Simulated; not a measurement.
# GaSnB: a trial structure relaxed, part 2 of 2

Where does this trial cell of GaSnB go when cell and atoms are let free?

DFT PBE, scalar-relativistic, plane waves, PAW. The steps go on from the part before.

## Step 4: Relaxation on the finer mesh

The end of the coarse run is made exact in the group found at a tolerance of 0.06 Å and reduced to its primitive cell.

Contents of input.yaml:

```yaml
crystal:
  lattice:
    - [3.5927311704, 0.0, 0.0]
    - [0.0, 3.5927311704, 0.0]
    - [0.0, 0.0, 4.1499007127]
  atoms:
    - { symbol: Ga, position: [0.5, 0.5, 0.5] }
    - { symbol: Sn, position: [0.0, 0.0, 0.0] }
    - { symbol: B, position: [0.5, 0.5, 0.0] }
basis:
  ecutwfc: 420
kpoints:
  mp_grid: { grid: [14, 14, 12] }
hamiltonian:
  xc: pbe
scf:
  occupations: { method: gaussian, width: 0.1 }
output:
  forces: true
  stress: true
  eigenvalues: true
relax:
  adjacent_minimum: "off"
  f_tol: 0.01
  max_steps: 80
  cell: { stress_tol: 0.05 }
```

The run is started by

```bash
$ dft run input.yaml --threads 1 --pin off --max-ram 2560MiB --backend cpu --events-out ev --progress --plain --runs-dir out
```

The log of the run:

```text
Warning: RAYON_NUM_THREADS=1 ignored (pool sized by the plan → 1); use --threads N
Engine: dft, aarch64-unknown-linux-gnu
Pseudopotentials: kind: paw
Pseudopotential: Ga, paw, valence charge 13, recommended cutoff 420 eV (normal), Ga.paw
Pseudopotential: Sn, paw, valence charge 14, recommended cutoff 420 eV (normal), Sn.paw
Pseudopotential: B, paw, valence charge 3, recommended cutoff 420 eV (normal), B.paw
Functional definition: PBE
  parameter kappa = 0.804
  parameter beta = 0.06672455060314922
  exchange = pbe_x(kappa = kappa, mu = beta*pi^2/3)
  correlation = pbe_c(beta = beta)
Crystal: 3 atoms, lattice volume = 53.566 Å³
Basis set: ecut = 420 eV, 1037 PW (Γ), exchange–correlation on 50×50×60 points (8 copies of the dense FFT grid, shifted against one another)
Bands: 19, of which v1, the nominal top of the filled ones, is band 15 counted from 1 (14 counted from 0)
Symmetry: 16 space group operations
Space group: P4/mmm (ITA 123), of the structure as read, at distance tolerance 3.8e-5 Å
k-points: 252 of 2352
Non-local potential: Ga, projectors of the file, l = 0: 2, l = 1: 2, l = 2: 3, l = 3: 1
Non-local potential: Sn, projectors of the file, l = 0: 2, l = 1: 2, l = 2: 2, l = 3: 2
Non-local potential: B, projectors of the file, l = 0: 2, l = 1: 2, l = 2: 1
PAW form: soft (Blöchl's): semilocal exchange-correlation on the pseudo side does not see the compensation charge
PAW one-centre angular grid: Ga, 590 points (default); XC on 64 Gauss nodes
PAW one-centre angular grid: Sn, 590 points (default); XC on 64 Gauss nodes
PAW one-centre angular grid: B, 110 points (default); XC on 64 Gauss nodes
Initial density: superposition of atomic densities (neutral atoms: chi_scale 0, normalization atom), corrected by the library's trained network
Initial wavefunctions: pseudopotential atomic-orbital guess
Functional: x = pbe(κ = 0.804, μ = 0.2195149727645171), c = pbe(β = 0.06672455060314922)
SCF iter   1: F=—  HF=-9961.291524 eV  |F-HF|=—  |Δ(HF+E_count)|=         —  Δρ=4.28e-3  dr2=1.80e-2  ethr=1.77e-3  ⟨swp⟩=5.4  Hψ=22820  notcnv=0
preconditioner: auto → Kerker (q_TF=auto, 2.477 Å⁻¹)  [metal: Δε(μ)=0.008 eV  Ē_g=16.983 eV  σ=0.100 eV  W_gap=0.05  n_scr=18 (ndim 8)  ℏωp=27.8 eV  f_vac=0.000  D(μ)=1.11/eV (n_scr^D=6)]
SCF iter   2: F=—  HF=-9961.287164 eV  |F-HF|=—  |Δ(HF+E_count)|=   4.36e-3  Δρ=1.85e-3  dr2=3.26e-3  ethr=6.00e-5  ⟨swp⟩=1.0  Hψ=6828  notcnv=0
SCF iter   3: F=—  HF=-9961.286534 eV  |F-HF|=—  |Δ(HF+E_count)|=   6.29e-4  Δρ=7.88e-4  dr2=2.56e-4  ethr=1.09e-5  ⟨swp⟩=2.0  Hψ=7262  notcnv=0
SCF iter   4: F=—  HF=-9961.286347 eV  |F-HF|=—  |Δ(HF+E_count)|=   1.87e-4  Δρ=2.94e-4  dr2=3.55e-5  ethr=8.54e-7  ⟨swp⟩=2.0  Hψ=7064  notcnv=0
SCF iter   5: F=—  HF=-9961.286344 eV  |F-HF|=—  |Δ(HF+E_count)|=   3.72e-6  Δρ=8.37e-5  dr2=3.16e-6  ethr=1.18e-7  ⟨swp⟩=2.1  Hψ=8445  notcnv=0
SCF iter   6: F=—  HF=-9961.286344 eV  |F-HF|=—  |Δ(HF+E_count)|=   1.74e-7  Δρ=4.51e-5  dr2=7.07e-7  ethr=1.05e-8  ⟨swp⟩=2.5  Hψ=8377  notcnv=0
SCF iter   7: F=-9961.286343 eV  HF=-9961.286344 eV  |F-HF|=9.20e-8  |Δ(HF+E_count)|=   8.68e-8  Δρ=1.43e-5  dr2=5.93e-8  ethr=3.33e-10  ⟨swp⟩=3.9  Hψ=21126  notcnv=0
the search or the solves at the SCF's close seem to have found levels that the self-consistency loop had missed (the run counts 1). By its estimate they hold under 1e-12 electrons; where the run keeps them, the occupations were computed again with them
SCF 1 converged in 7 iterations: F = -9961.286343 eV  dr2 = 5.93e-8
relax step   1: F+E_penalty+E_count = -9961.28634342 eV  Δ(F+E_penalty+E_count) = +0.000e0 eV  max|allowed force component| = 1.643e-29 eV/Å  Δτ_max = 0.0000 Å  P = +0.534 GPa  Ω = 53.566 Å³  (7 SCF iters, dr2 threshold 1.00e-7 eV, accepted)
Crystal: 3 atoms, lattice volume = 54.415 Å³
Initial density: handed on by an earlier stage of this run
Initial wavefunctions: those handed on with the density
iter 1 solved again at ethr=7.22e-6 eV; its pass at ethr=3.10e-3 eV (dr2=2.17e-3 eV) is discarded
SCF iter   1: F=—  HF=-9961.289083 eV  |F-HF|=—  |Δ(HF+E_count)|=         —  Δρ=1.53e-3  dr2=2.39e-3  ethr=7.22e-6  ⟨swp⟩=1.7  Hψ=27775  notcnv=0
preconditioner: auto → Kerker (q_TF=auto, 2.471 Å⁻¹)  [metal: Δε(μ)=0.015 eV  Ē_g=16.902 eV  σ=0.100 eV  W_gap=0.09  n_scr=18 (ndim 8)  ℏωp=27.6 eV  f_vac=0.000  D(μ)=1.22/eV (n_scr^D=6)]
SCF iter   2: F=—  HF=-9961.288565 eV  |F-HF|=—  |Δ(HF+E_count)|=   5.18e-4  Δρ=7.47e-4  dr2=5.31e-4  ethr=7.22e-6  ⟨swp⟩=1.9  Hψ=5162  notcnv=0
SCF iter   3: F=—  HF=-9961.288434 eV  |F-HF|=—  |Δ(HF+E_count)|=   1.31e-4  Δρ=1.46e-4  dr2=1.33e-5  ethr=1.77e-6  ⟨swp⟩=2.0  Hψ=5786  notcnv=0
SCF iter   4: F=—  HF=-9961.288433 eV  |F-HF|=—  |Δ(HF+E_count)|=   4.91e-7  Δρ=3.97e-5  dr2=8.13e-7  ethr=4.42e-8  ⟨swp⟩=2.0  Hψ=7226  notcnv=0
SCF iter   5: F=-9961.288432 eV  HF=-9961.288433 eV  |F-HF|=3.22e-7  |Δ(HF+E_count)|=   4.11e-7  Δρ=1.63e-5  dr2=1.21e-7  ethr=1.00e-9  ⟨swp⟩=6.7  Hψ=24109  notcnv=0
SCF 2 converged in 5 iterations: F = -9961.288432 eV  dr2 = 1.21e-7
relax step   2: F+E_penalty+E_count = -9961.28843247 eV  Δ(F+E_penalty+E_count) = -2.089e-3 eV  max|allowed force component| = 1.099e-28 eV/Å  Δτ_max = 0.0000 Å  P = -0.449 GPa  Ω = 54.415 Å³  energy of the carried Pulay correction = -4.429e-4 eV  (5 SCF iters, dr2 threshold 3.00e-7 eV, accepted)
Crystal: 3 atoms, lattice volume = 54.513 Å³
iter 1 solved again at ethr=2.65e-6 eV; its pass at ethr=3.10e-3 eV (dr2=7.94e-4 eV) is discarded
SCF iter   1: F=—  HF=-9961.291896 eV  |F-HF|=—  |Δ(HF+E_count)|=         —  Δρ=1.24e-3  dr2=8.31e-4  ethr=2.65e-6  ⟨swp⟩=1.8  Hψ=28969  notcnv=0
preconditioner: auto → Kerker (q_TF=auto, 2.470 Å⁻¹)  [metal: Δε(μ)=0.005 eV  Ē_g=16.895 eV  σ=0.100 eV  W_gap=0.03  n_scr=18 (ndim 8)  ℏωp=27.5 eV  f_vac=0.000  D(μ)=1.21/eV (n_scr^D=6)]
SCF iter   2: F=—  HF=-9961.291732 eV  |F-HF|=—  |Δ(HF+E_count)|=   1.64e-4  Δρ=7.37e-4  dr2=2.78e-4  ethr=2.65e-6  ⟨swp⟩=1.6  Hψ=6155  notcnv=0
SCF iter   3: F=—  HF=-9961.291677 eV  |F-HF|=—  |Δ(HF+E_count)|=   5.52e-5  Δρ=2.45e-4  dr2=2.82e-5  ethr=9.27e-7  ⟨swp⟩=2.0  Hψ=6594  notcnv=0
SCF iter   4: F=—  HF=-9961.291655 eV  |F-HF|=—  |Δ(HF+E_count)|=   2.24e-5  Δρ=6.79e-5  dr2=3.05e-6  ethr=9.41e-8  ⟨swp⟩=2.0  Hψ=7262  notcnv=0
SCF iter   5: F=—  HF=-9961.291655 eV  |F-HF|=—  |Δ(HF+E_count)|=   8.84e-8  Δρ=2.04e-5  dr2=3.52e-7  ethr=1.02e-8  ⟨swp⟩=2.4  Hψ=7205  notcnv=0
SCF iter   6: F=-9961.291655 eV  HF=-9961.291655 eV  |F-HF|=3.44e-10  |Δ(HF+E_count)|=   4.29e-9  Δρ=5.88e-6  dr2=1.76e-8  ethr=1.00e-9  ⟨swp⟩=5.3  Hψ=18821  notcnv=0
SCF 3 converged in 6 iterations: F = -9961.291655 eV  dr2 = 1.76e-8
relax step   3: F+E_penalty+E_count = -9961.29165455 eV  Δ(F+E_penalty+E_count) = -3.222e-3 eV  max|allowed force component| = 9.729e-30 eV/Å  Δτ_max = 0.0000 Å  P = -0.345 GPa  Ω = 54.513 Å³  energy of the carried Pulay correction = -5.125e-4 eV  (6 SCF iters, dr2 threshold 3.00e-7 eV, accepted)
[... 12 lines left out ...]
relax step   4: F+E_penalty+E_count = -9961.29532477 eV  Δ(F+E_penalty+E_count) = -3.670e-3 eV  max|allowed force component| = 1.625e-28 eV/Å  Δτ_max = 0.0000 Å  P = +1.229 GPa  Ω = 55.181 Å³  energy of the carried Pulay correction = -9.768e-4 eV  (7 SCF iters, dr2 threshold 3.00e-7 eV, accepted)
[... 12 lines left out ...]
relax step   5: F+E_penalty+E_count = -9961.29824377 eV  Δ(F+E_penalty+E_count) = -2.919e-3 eV  max|allowed force component| = 1.433e-29 eV/Å  Δτ_max = 0.0000 Å  P = -0.213 GPa  Ω = 54.972 Å³  energy of the carried Pulay correction = -7.960e-4 eV  (7 SCF iters, dr2 threshold 3.00e-7 eV, accepted)
[... 10 lines left out ...]
relax step   6: F+E_penalty+E_count = -9961.29970876 eV  Δ(F+E_penalty+E_count) = -1.465e-3 eV  max|allowed force component| = 2.498e-30 eV/Å  Δτ_max = 0.0000 Å  P = -0.055 GPa  Ω = 55.285 Å³  energy of the carried Pulay correction = -9.842e-4 eV  (6 SCF iters, dr2 threshold 3.00e-7 eV, accepted)
[... 10 lines left out ...]
relax step   7: F+E_penalty+E_count = -9961.29985970 eV  Δ(F+E_penalty+E_count) = -1.509e-4 eV  max|allowed force component| = 4.181e-29 eV/Å  Δτ_max = 0.0000 Å  P = +0.201 GPa  Ω = 55.523 Å³  energy of the carried Pulay correction = -1.124e-3 eV  (6 SCF iters, dr2 threshold 1.46e-7 eV, accepted)
[... 9 lines left out ...]
relax step   8: F+E_penalty+E_count = -9961.29988192 eV  Δ(F+E_penalty+E_count) = -2.221e-5 eV  max|allowed force component| = 5.062e-29 eV/Å  Δτ_max = 0.0000 Å  P = -0.084 GPa  Ω = 55.691 Å³  energy of the carried Pulay correction = -1.204e-3 eV  (5 SCF iters, dr2 threshold 3.00e-7 eV, accepted)
[... 9 lines left out ...]
relax step   9: F+E_penalty+E_count = -9961.29995666 eV  Δ(F+E_penalty+E_count) = -7.474e-5 eV  max|allowed force component| = 7.218e-29 eV/Å  Δτ_max = 0.0000 Å  P = -0.001 GPa  Ω = 55.587 Å³  energy of the carried Pulay correction = -1.151e-3 eV  (5 SCF iters, dr2 threshold 2.86e-8 eV, accepted)
Basis set: ecut = 420 eV, 1053 PW (Γ), exchange–correlation on 54×54×54 points (8 copies of the dense FFT grid, shifted against one another)
Initial wavefunctions: pseudopotential atomic-orbital guess (no wavefunctions were taken with the density)
iter 1 solved again at ethr=1.74e-7 eV; its pass at ethr=3.10e-3 eV (dr2=5.23e-5 eV) is discarded
SCF iter   1: F=—  HF=-9961.299713 eV  |F-HF|=—  |Δ(HF+E_count)|=         —  Δρ=6.03e-4  dr2=5.54e-6  ethr=1.74e-7  ⟨swp⟩=2.2  Hψ=33935  notcnv=0
preconditioner: auto → Kerker (q_TF=auto, 2.462 Å⁻¹)  [metal: Δε(μ)=0.009 eV  Ē_g=16.920 eV  σ=0.100 eV  W_gap=0.05  n_scr=18 (ndim 8)  ℏωp=27.3 eV  f_vac=0.000  D(μ)=1.17/eV (n_scr^D=6)]
SCF iter   2: F=—  HF=-9961.301139 eV  |F-HF|=—  |Δ(HF+E_count)|=   1.43e-3  Δρ=3.07e-4  dr2=1.36e-6  ethr=1.85e-8  ⟨swp⟩=2.0  Hψ=5930  notcnv=0
SCF iter   3: F=—  HF=-9961.301568 eV  |F-HF|=—  |Δ(HF+E_count)|=   4.30e-4  Δρ=2.84e-5  dr2=2.26e-8  ethr=4.54e-9  ⟨swp⟩=2.0  Hψ=6392  notcnv=0
SCF iter   4: F=—  HF=-9961.301572 eV  |F-HF|=—  |Δ(HF+E_count)|=   3.35e-6  Δρ=4.75e-6  dr2=7.45e-9  ethr=7.52e-11  ⟨swp⟩=2.0  Hψ=7331  notcnv=0
SCF iter   5: F=—  HF=-9961.301572 eV  |F-HF|=—  |Δ(HF+E_count)|=   4.15e-9  Δρ=1.50e-6  dr2=1.32e-9  ethr=2.48e-11  ⟨swp⟩=2.0  Hψ=6597  notcnv=0
SCF iter   6: F=—  HF=-9961.301572 eV  |F-HF|=—  |Δ(HF+E_count)|=  7.71e-10  Δρ=3.91e-7  dr2=1.87e-10  ethr=4.41e-12  ⟨swp⟩=2.1  Hψ=7005  notcnv=0
SCF iter   7: F=-9961.301572 eV  HF=-9961.301572 eV  |F-HF|=5.46e-12  |Δ(HF+E_count)|=  9.09e-12  Δρ=1.11e-7  dr2=1.51e-11  ethr=1.00e-12  ⟨swp⟩=6.2  Hψ=20944  notcnv=0
SCF 10 converged in 7 iterations: F = -9961.301572 eV  dr2 = 1.51e-11
relax step  10: F+E_penalty+E_count = -9961.30157185 eV  Δ(F+E_penalty+E_count) = -1.615e-3 eV  max|allowed force component| = 8.355e-29 eV/Å  Δτ_max = 0.0000 Å  P = +0.012 GPa  Ω = 55.587 Å³  stress off target by 2.99e-2 GPa  SCF on the basis re-selected at this cell (its energy is not comparable with the rows above)  (7 SCF iters)
basis re-selected at this cell: Δ(F+E_penalty+E_count) = -1.615e-3 eV, ΔP = +0.013 GPa vs the last step (what re-selecting the basis moved, of the pressure what is left beyond the Pulay correction that the steps carried, after the strain that the cell walked since its last selection, with what the two solves' SCF thresholds leave and, on support functions, any second-order correction that the steps lacked; it is no measure of the basis error at this ecutwfc). The dense FFT grid was sized anew with the basis: this SCF ran on 27×27×27 points, the steps before it on 25×25×30, so part of this shift can come from that change (see relax.cell in the input reference). This SCF's stress stands 2.99e-2 GPa from its target on what of the cell is left free (relax.cell.stress_tol is 5.00e-2 GPa) and its largest allowed force component is 8.36e-29 eV/Å (relax.f_tol is 1.00e-2 eV/Å): within both
SCF converged after 7 iterations
Free energy (F): -9961.301572 eV
Harris-Foulkes:  -9961.301572 eV  (|F-HF|=5.46e-12)
Internal energy: -9961.295739 eV  (E = F + TS)
E sigma→0 (E₀):  -9961.298655 eV
Entropy (-TS):   -0.005833 eV (-1.944 meV/atom)
Fermi energy:    9.841577 eV
--- Per-component energies (eV) ---
  E_band       = -123.181273
  E_kinetic    = 346.192693
  E_local      = -2801.933068  (includes V_loc(G=0)·N_el)
  E_nonlocal   = 402.222046
  E_hartree    = 1442.321524
  E_xc         = -482.724024
  E_vxc        = -190.647882  (∫ρ·V_xc dr)
  E_paw        = -6200.517123  (= ΣΔE_a)
  E_vpaw       = -763.658112  (= ΣTr[D̂ρ^β])
  E_aug_tail   = -0.000121  (compensation charges beyond the density's cutoff)
  E_ewald      = -2666.857667
  E_smearing   = -0.005833  (= −TS)
  E_closure    = -0.000000  (closes the sum)
  Σ components = -9961.301572   (vs F -9961.301572, Δ=0.00e0)
--- Forces (eV/Å), atoms counted from 1 ---
  atom   1  Ga    -0.00000000     0.00000000     0.00000000
  atom   2  Sn     0.00000000     0.00000000     0.00000000
  atom   3  B      0.00000000     0.00000000     0.00000000
  max |Σ_I F_I| component: 9.01e-29 eV/Å
--- Stress (GPa, compression-positive) ---
        0.029948       0.000000       0.000000
        0.000000       0.029948       0.000000
        0.000000       0.000000      -0.022657
  P = ⅓ Tr σ = 0.0124 GPa (0.124 kbar)
--- Band table (eV; the first three rows and the last of 252) ---
  k-point 0: bands = ["-11.7058", "-11.6549", "-11.6422", "-11.6422", "-11.6088", "-5.6626", "-5.4897", "-5.4548", "-5.3904", "-5.3904", "-1.9779", "5.9811", "6.8276", "7.5765", "7.5765", "9.4514", "13.7449", "13.7772", "16.3614"]
  k-point 1: bands = ["-11.7039", "-11.6548", "-11.6427", "-11.6427", "-11.6088", "-5.6585", "-5.4897", "-5.4548", "-5.3923", "-5.3923", "-1.9250", "5.3385", "7.1179", "7.6353", "7.6353", "9.9191", "13.5749", "13.8343", "16.0941"]
  k-point 2: bands = ["-11.6987", "-11.6545", "-11.6442", "-11.6442", "-11.6086", "-5.6475", "-5.4895", "-5.4549", "-5.3974", "-5.3974", "-1.7670", "4.2962", "7.4005", "7.8061", "7.8061", "10.9391", "13.2464", "14.0050", "15.3454"]
  k-point 251: bands = ["-11.6679", "-11.6679", "-11.6673", "-11.6375", "-11.5683", "-5.5935", "-5.4852", "-5.4392", "-5.4392", "-5.4360", "2.9853", "3.5153", "4.5417", "5.8690", "5.8690", "8.8486", "9.0555", "9.0555", "18.0881"]
--- Relaxed structure (9 steps of the walk, 9 accepted, 1 SCFs on fresh bases) ---
  F+E_penalty+E_count = -9961.30157185 eV   max|allowed force component| = 8.355e-29 eV/Å   (the final SCF, on the basis selected at the relaxed cell)
  cell:  # Å, volume = 55.5868 Å³
    - [3.7425074180389535, 7.686423530585581e-34, 0.0]
    - [7.686423530585581e-34, 3.7425074180389526, 0.0]
    - [0.0, 0.0, 3.968678837405699]
  atoms:
    - { symbol: Ga, position: [0.5, 0.5, 0.5000000000000001] }
    - { symbol: Sn, position: [7.956188702766704e-35, -2.2299827915961656e-36, 0.0] }
    - { symbol: B, position: [0.5, 0.5, 0.0] }
```

Run time: 3.1 min. Hardware: 1 thread of Arm Neoverse V1, shared host; peak memory 0.52 GiB.

The steps of the relaxation:

```csv
step,energy from step 1 (eV/cell),largest force component (eV/Å),pressure (GPa),volume (Å³)
1,0.0000,0.0000,0.53,53.57
2,-0.0021,0.0000,-0.45,54.41
3,-0.0053,0.0000,-0.35,54.51
4,-0.0090,0.0000,1.23,55.18
5,-0.0119,0.0000,-0.21,54.97
6,-0.0134,0.0000,-0.06,55.29
7,-0.0135,0.0000,0.20,55.52
8,-0.0135,0.0000,-0.08,55.69
9,-0.0136,0.0000,0.00,55.59
10,-0.0152,0.0000,0.01,55.59
```

Step 1 is the start. Step 10 repeats the geometry before it on a plane-wave basis chosen anew for that cell, so its energy need not be comparable with the rows above.

|  | before | after | change |
| --- | --- | --- | --- |
| a (Å) | 3.593 | 3.743 | +4.2 % |
| b (Å) | 3.593 | 3.743 | +4.2 % |
| c (Å) | 4.150 | 3.969 | -4.4 % |
| volume (Å³/atom) | 17.86 | 18.53 | +3.8 % |
| shortest distance (Å) | 2.075 | 1.984 | -4.4 % |
| space group (0.01 Å) | P4/mmm | P4/mmm | same |

Forces and stress were held to the start's 16 operations: a distortion of lower symmetry was not tested.

## Step 5: Changed: occupations.method fermi_dirac

Contents of input.yaml:

```yaml
crystal:
  lattice:
    - [3.742507418, 0.0, 0.0]
    - [0.0, 3.742507418, 0.0]
    - [0.0, 0.0, 3.9686788374]
  atoms:
    - { symbol: Ga, position: [0.5, 0.5, 0.5] }
    - { symbol: Sn, position: [0.0, 0.0, 0.0] }
    - { symbol: B, position: [0.5, 0.5, 0.0] }
basis:
  ecutwfc: 420
kpoints:
  mp_grid: { grid: [14, 14, 12] }
hamiltonian:
  xc: pbe
scf:
  occupations: { method: fermi_dirac, width: 0.1 }
output:
  forces: true
  eigenvalues: true
  stress: true
```

The run is started by

```bash
$ dft run input.yaml --threads 1 --pin off --max-ram 2560MiB --backend cpu --events-out ev --progress --plain --runs-dir out
```

The log of the run, cut to the lines that bear on the results:

```text
Warning: RAYON_NUM_THREADS=1 ignored (pool sized by the plan → 1); use --threads N
[...]
[... 5 set-up lines as earlier in the session ...]
[...]
Crystal: 3 atoms, lattice volume = 55.587 Å³
Basis set: ecut = 420 eV, 1053 PW (Γ), exchange–correlation on 54×54×54 points (8 copies of the dense FFT grid, shifted against one another)
Bands: 19, of which v1, the nominal top of the filled ones, is band 15 counted from 1 (14 counted from 0)
[... 2 set-up lines as earlier in the session ...]
k-points: 252 of 2352
[...]
SCF iter   7: F=-9961.316769 eV  HF=-9961.316769 eV  |F-HF|=1.53e-8  |Δ(HF+E_count)|=   4.95e-8  Δρ=9.35e-6  dr2=4.90e-8  ethr=3.33e-10  ⟨swp⟩=2.9  Hψ=20019  notcnv=0
[...]
SCF converged after 7 iterations
Free energy (F): -9961.316769 eV
[...]
E sigma→0 (E₀):  -9961.298797 eV
Entropy (-TS):   -0.035945 eV (-11.982 meV/atom)
Fermi energy:    9.842022 eV
[...]
--- Forces (eV/Å), atoms counted from 1 ---
  atom   1  Ga     0.00000000     0.00000000     0.00000000
  atom   2  Sn     0.00000000     0.00000000     0.00000000
  atom   3  B      0.00000000     0.00000000     0.00000000
[...]
--- Stress (GPa, compression-positive) ---
       -0.011409       0.000000       0.000000
        0.000000      -0.011409       0.000000
        0.000000       0.000000       0.162866
  P = ⅓ Tr σ = 0.0467 GPa (0.467 kbar)
--- Band table (eV; the first three rows and the last of 252) ---
  k-point 0: bands = ["-11.7081", "-11.6579", "-11.6446", "-11.6446", "-11.6118", "-5.6614", "-5.4886", "-5.4537", "-5.3893", "-5.3893", "-1.9781", "5.9816", "6.8271", "7.5762", "7.5762", "9.4518", "13.7449", "13.7766", "16.3619"]
[...]
```

Run time: 16 s. Hardware: 1 thread of Arm Neoverse V1, shared host; peak memory 0.49 GiB.

| run | ending | energy change | pressure (GPa) | gap (eV) | force (eV/Å) | cycles | time |
| --- | --- | --- | --- | --- | --- | --- | --- |
| step 4 | converged | 0 | 0.0 | 0.00 | 0.00 | - | 3.1 min |
| variant | converged | 0.0 meV/atom (σ→0) | 0.0 | 0.00 | 0.00 | 7 | 16 s |

Changing the smearing hardly moves the energy: 0.0 meV/atom.

## Step 6: Results

The summary covers parts 1 to 2. Changes of volume or cell count from the first structure of part 1.

| quantity | value |
| --- | --- |
| symmetry at the end (tolerance 0.05 Å) | space group P4/mmm (No. 123) |
| conventional cell | a = 3.743 Å, b = 3.743 Å, c = 3.969 Å, α = 90.00°, β = 90.00°, γ = 90.00° |
| volume | 18.53 Å³/atom |
| energy over the elements, grey Sn | +0.62 eV/atom |
| gap on the mesh | none (metal) |

**Reading.** The space group P4/mmm (No. 123) is kept, and the volume per atom grows by 14.6 % from the first guess. The formation energy is positive, so the separate elements lie lower. No finished test with a distortion of lower symmetry is shown, so the end may be a saddle point.
